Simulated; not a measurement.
# BH₃Br (doublet): from Hartree-Fock to the top rungs at distance B1–H4 along a hydrogen transfer = 1.110 Å, cc-pVDZ, part 2 of 2

Gaussian basis; cc-pVDZ, core rule «outside noble gas», up to 15 orbitals frozen. The steps go on from the part before.

### 7 CCSDT(Q) on ROHF

in.yaml

```yaml
crystal:
  periodic: [false, false, false]
  atoms:
    - {symbol: B, position_ang: [-3.014080, 0.000000, 0.000000]}
    - {symbol: H, position_ang: [-3.610813, 1.033571, 0.000000]}
    - {symbol: H, position_ang: [-3.610814, -1.033571, 0.000000]}
    - {symbol: H, position_ang: [-1.904080, 0.000000, 0.000000]}
    - {symbol: Br, position_ang: [0.522920, 0.000000, 0.000000]}
basis:
  gaussian: {orbitals: cc-pVDZ}
magnetization: {spin_polarized: false, initial_magnetization: 1}
correlation: {method: ccsdt_q, electrons: outside_noble_gas}
```

The run is started by

```
$ dft run in.yaml --threads 1 --pin off --events-out ev --progress --plain --max-ram 2393MiB
```

The program printed, shortened:

```text
Functional definition: HF
  name "HF"
  cite "Fock, Z. Phys. 61, 126 (1930) doi:10.1007/BF01340294"
  parent pbe
[...]
1037 factors; integrals over basis functions are off by at most 2.4e-7 eV
[...]
mean field -70715.50382814 eV, -2598.7468329941 hartree, gradient 3.6e-6 eV, S^2 0.750000; 13 other end points of the search recorded, 0 dependent functions left out
[...]
determinant -70715.50382814 eV, -2598.7468329941 hartree, with singles and doubles -70721.71738674 eV, -2598.9751770611 hartree
determinant -70715.30091438 eV, -2598.7393760509 hartree, with singles and doubles -70721.50876686 eV, -2598.9675104218 hartree
determinant -70715.28989793 eV, -2598.7389712039 hartree, with singles and doubles -70721.49879825 eV, -2598.9671440821 hartree
determinant -70715.50382814 eV, -2598.7468329941 hartree, with singles and doubles -70721.71735367 eV, -2598.9751758458 hartree
determinant -70715.30091438 eV, -2598.7393760509 hartree, with singles and doubles -70721.50874474 eV, -2598.9675096087 hartree
determinant -70715.28989793 eV, -2598.7389712039 hartree, with singles and doubles -70721.49878492 eV, -2598.9671435923 hartree
15 core orbitals not correlated: weight in the atoms' cores, before any rotation towards them, 1.000 or more for the frozen orbitals, at most 0.000 for the correlated occupied ones
reference -70715.50382814 eV, -2598.7468329941 hartree; 7, 6 occupied and 34, 35 virtual orbitals, 1037 factors
second order -5.13955387 eV of doubles, -0.06525304 eV of singles
cycle   1  -5.98832664 eV  change   -7.8e-1 eV  update   5.7e-2
[...]
cycle  16  -6.30075814 eV  change    6.8e-7 eV  update   1.0e-6
perturbative correction -0.00508164 eV, -0.0001867468 hartree
Total energy: -70721.80966792 eV, -2598.9785683317 hartree
```

It took 34 s on 1 thread of Intel Xeon 6975P-C, shared host; peak memory 0.72 GiB.

From the report: correlation -6.3058 eV; T1 0.010; largest double amplitude 0.05.

### 8 CCSDT(Q) on UHF

Edit in.yaml of step 7 so:

```diff
@@ -10,3 +10,3 @@
   gaussian: {orbitals: cc-pVDZ}
-magnetization: {spin_polarized: false, initial_magnetization: 1}
+magnetization: {spin_polarized: true, initial_magnetization: 1}
 correlation: {method: ccsdt_q, electrons: outside_noble_gas}
```

Launched as before.

The program printed, shortened:

```text
Functional definition: HF
  name "HF"
  cite "Fock, Z. Phys. 61, 126 (1930) doi:10.1007/BF01340294"
  parent pbe
[...]
1037 factors; integrals over basis functions are off by at most 2.4e-7 eV
[...]
mean field -70715.60077915 eV, -2598.7503958778 hartree, gradient 1.9e-6 eV, S^2 0.756230; 13 other end points of the search recorded, 0 dependent functions left out
determinant -70715.60077915 eV, -2598.7503958778 hartree, with singles and doubles -70721.72154863 eV, -2598.9753300076 hartree
determinant -70715.39579989 eV, -2598.7428630293 hartree, with singles and doubles -70721.51294450 eV, -2598.9676639470 hartree
determinant -70715.38475475 eV, -2598.7424571277 hartree, with singles and doubles -70721.50297011 eV, -2598.9672973950 hartree
determinant -70715.60077915 eV, -2598.7503958778 hartree, with singles and doubles -70721.72151018 eV, -2598.9753285946 hartree
determinant -70715.39579989 eV, -2598.7428630293 hartree, with singles and doubles -70721.51291698 eV, -2598.9676629357 hartree
determinant -70715.38475475 eV, -2598.7424571277 hartree, with singles and doubles -70721.50295119 eV, -2598.9672966998 hartree
15 core orbitals not correlated: weight in the atoms' cores, before any rotation towards them, 1.000 or more for the frozen orbitals, at most 0.000 for the correlated occupied ones
reference -70715.60077915 eV, -2598.7503958778 hartree; 7, 6 occupied and 34, 35 virtual orbitals, 1037 factors
second order -5.09282581 eV of doubles, -0.00000000 eV of singles
cycle   1  -5.88569326 eV  change   -7.9e-1 eV  update   5.8e-2
[...]
cycle  15  -6.20594012 eV  change   -4.8e-7 eV  update   1.6e-6
perturbative correction -0.00499439 eV, -0.0001835404 hartree
Total energy: -70721.81171366 eV, -2598.9786435112 hartree
```

It took 28 s on 1 thread of Intel Xeon 6975P-C, shared host; peak memory 0.57 GiB.

From the report: ⟨S²⟩ of the determinant 0.756 (pure doublet: 0.75); correlation -6.2109 eV; T1 0.007; largest double amplitude 0.05.

### 9 CASSCF and MRCISD+Q, 3 electrons in 3 orbitals

Edit in.yaml of step 8 so:

```diff
@@ -10,3 +10,3 @@
   gaussian: {orbitals: cc-pVDZ}
-magnetization: {spin_polarized: true, initial_magnetization: 1}
-correlation: {method: ccsdt_q, electrons: outside_noble_gas}
+magnetization: {spin_polarized: false, initial_magnetization: 1}
+correlation: {method: fic_mrcisd_q, electrons: outside_noble_gas, active_space: {window: {electrons: 3, orbitals: 3}}}
```

Same command.

The program printed, shortened:

```text
Functional definition: HF
  name "HF"
  cite "Fock, Z. Phys. 61, 126 (1930) doi:10.1007/BF01340294"
  parent pbe
[...]
574 factors; integrals over basis functions are off by at most 1.1e-3 eV
[...]
mean field -70715.50380231 eV, -2598.7468320449 hartree, gradient 3.7e-6 eV, S^2 0.750000; 13 other end points of the search recorded, 0 dependent functions left out
reference -70715.50380231 eV, -2598.7468320449 hartree; 22, 21 occupied and 34, 35 virtual orbitals, 574 factors
state -70715.86224588 eV, -2598.7600046029 hartree
contracted CI cycle   1: correlation 0.00000000 eV, 0.0000000000 hartree, residual 1.90e1 eV
contracted CI cycle   2: correlation -5.33802327 eV, -0.1961687368 hartree, residual 2.55e0 eV
contracted CI cycle   3: correlation -5.44711692 eV, -0.2001778545 hartree, residual 5.34e-1 eV
[...]
state -70715.81846489 eV, -2598.7583956813 hartree
contracted CI cycle   1: correlation 0.00000000 eV, 0.0000000000 hartree, residual 1.90e1 eV
contracted CI cycle   2: correlation -5.36770865 eV, -0.1972596546 hartree, residual 2.61e0 eV
contracted CI cycle   3: correlation -5.47909594 eV, -0.2013530618 hartree, residual 5.47e-1 eV
contracted CI cycle   4: correlation -5.48374403 eV, -0.2015238761 hartree, residual 1.40e-1 eV
contracted CI cycle   5: correlation -5.48407291 eV, -0.2015359621 hartree, residual 4.15e-2 eV
contracted CI cycle   6: correlation -5.48410340 eV, -0.2015370829 hartree, residual 1.45e-2 eV
contracted CI cycle   7: correlation -5.48410728 eV, -0.2015372251 hartree, residual 5.15e-3 eV
contracted CI cycle   8: correlation -5.48410773 eV, -0.2015372417 hartree, residual 1.67e-3 eV
state -70715.81846489 eV, -2598.7583956813 hartree; corrected -70721.80407129 eV, -2598.9783626593 hartree
state -70715.86224588 eV, -2598.7600046029 hartree; corrected -70721.80864149 eV, -2598.9785306111 hartree
Total energy: -70721.80864149 eV, -2598.9785306111 hartree
```

Wall time 5 s (1 thread of Intel Xeon 6975P-C, shared host).

From the report: 9 determinants; active occupations 1.98, 1.00, 0.02.

### 10 CASSCF and NEVPT2, 3 electrons in 3 orbitals

Edit in.yaml of step 9 so:

```diff
@@ -11,2 +11,2 @@
 magnetization: {spin_polarized: false, initial_magnetization: 1}
-correlation: {method: fic_mrcisd_q, electrons: outside_noble_gas, active_space: {window: {electrons: 3, orbitals: 3}}}
+correlation: {method: sc_nevpt2, electrons: outside_noble_gas, active_space: {window: {electrons: 3, orbitals: 3}}}
```

The command is unchanged.

The program printed, shortened:

```text
Functional definition: HF
  name "HF"
  cite "Fock, Z. Phys. 61, 126 (1930) doi:10.1007/BF01340294"
  parent pbe
[...]
574 factors; integrals over basis functions are off by at most 1.1e-3 eV
[...]
mean field -70715.50380231 eV, -2598.7468320449 hartree, gradient 3.7e-6 eV, S^2 0.750000; 13 other end points of the search recorded, 0 dependent functions left out
reference -70715.50380231 eV, -2598.7468320449 hartree; 22, 21 occupied and 34, 35 virtual orbitals, 574 factors
state -70715.86224588 eV, -2598.7600046029 hartree
state -70715.86224588 eV, -2598.7600046029 hartree; corrected -70720.70615350 eV, -2598.9380149249 hartree
state -70715.81846489 eV, -2598.7583956813 hartree
state -70715.81846489 eV, -2598.7583956813 hartree; corrected -70720.67692937 eV, -2598.9369409579 hartree
state -70715.86224588 eV, -2598.7600046029 hartree; corrected -70720.70615350 eV, -2598.9380149249 hartree
Total energy: -70720.70615350 eV, -2598.9380149249 hartree
```

Wall time 4.9 s (1 thread of Intel Xeon 6975P-C, shared host).

From the report: 9 determinants; active occupations 1.98, 1.00, 0.02.

### 11 All levels against the top one

The yardstick is UCCSDT(Q), where the cluster series has nearly closed. Rows without a time come out of other runs: HF, MP2 and CCSD of CCSD(T), CCSDT of CCSDT(Q), CASSCF and MRCISD of the multireference runs. The times of RCCSD(T), UCCSD(T) include forces.

Differences are taken before rounding.

| method | energy from the lowest RHF (meV) | from UCCSDT(Q) (meV) | time |
| --- | --- | --- | --- |
| RHF | 0.0 | +6307.9 |  |
| UHF | -97.0 | +6211.0 |  |
| RMP2 | -5204.8 | +1103.1 |  |
| UMP2 | -5189.8 | +1118.1 |  |
| CISD | -5757.5 | +550.5 | 4 s |
| RCCSD | -6213.5 | +94.4 |  |
| UCCSD | -6217.7 | +90.2 |  |
| RCCSD(T) | -6286.1 | +21.8 | 8.5 s |
| UCCSD(T) | -6288.4 | +19.5 | 8 s |
| BCCD(T) | -6286.1 | +21.8 | 7 s |
| RCCSDT | -6300.8 | +7.1 |  |
| UCCSDT | -6302.9 | +5.0 |  |
| RCCSDT(Q) | -6305.9 | +2.0 | 34 s |
| UCCSDT(Q) | -6307.9 | 0 | 28 s |
| CASSCF pair | -358.4 | +5949.5 |  |
| NEVPT2 pair | -5202.4 | +1105.6 | 4.9 s |
| MRCISD pair | -5810.6 | +497.3 |  |
| MRCISD+Q pair | -6304.8 | +3.1 | 5 s |

Among the levels timed on like hardware and quicker than the yardstick, those that no quicker one beats, quickest first: CISD (4 s, +550.5 meV); MRCISD+Q pair (5 s, +3.1 meV).

### 12 Outcome

The summary covers parts 1 to 2.

| quantity | value |
| --- | --- |
| UCCSDT(Q) below the RHF energy | -6.3079 eV |
| RMP2 from UCCSDT(Q) | +1103.1 meV |
| UMP2 from UCCSDT(Q) | +1118.1 meV |
| RCCSD from UCCSDT(Q) | +94.4 meV |
| RCCSD(T) from UCCSDT(Q) | +21.8 meV |
| UCCSD(T) from UCCSDT(Q) | +19.5 meV |
| RCCSDT(Q) from UCCSDT(Q) | +2.0 meV |
| NEVPT2 pair from UCCSDT(Q) | +1105.6 meV |
| MRCISD+Q pair from UCCSDT(Q) | +3.1 meV |
| levels within 1 kcal/mol (43 meV) | RCCSD(T), UCCSD(T), BCCD(T), RCCSDT, UCCSDT, RCCSDT(Q), MRCISD+Q pair |
| T1 diagnostic | 0.010 |

RCCSD(T) lands +21.8 meV from the yardstick (0.3 % of the correlation energy). Of the multireference levels listed MRCISD+Q pair comes nearest in total energy (+3.1 meV), which doesn't show that its space is the better one. These misses are within one basis, not against nature; the frozen cores of restricted and unrestricted runs differ, which can shift their rows.

For cost: MRCISD+Q pair gets within 3.1 meV in 5 s, where UCCSDT(Q) took 28 s; the quickest level in the cost chart, CISD, takes 4 s and misses by 550.5 meV.
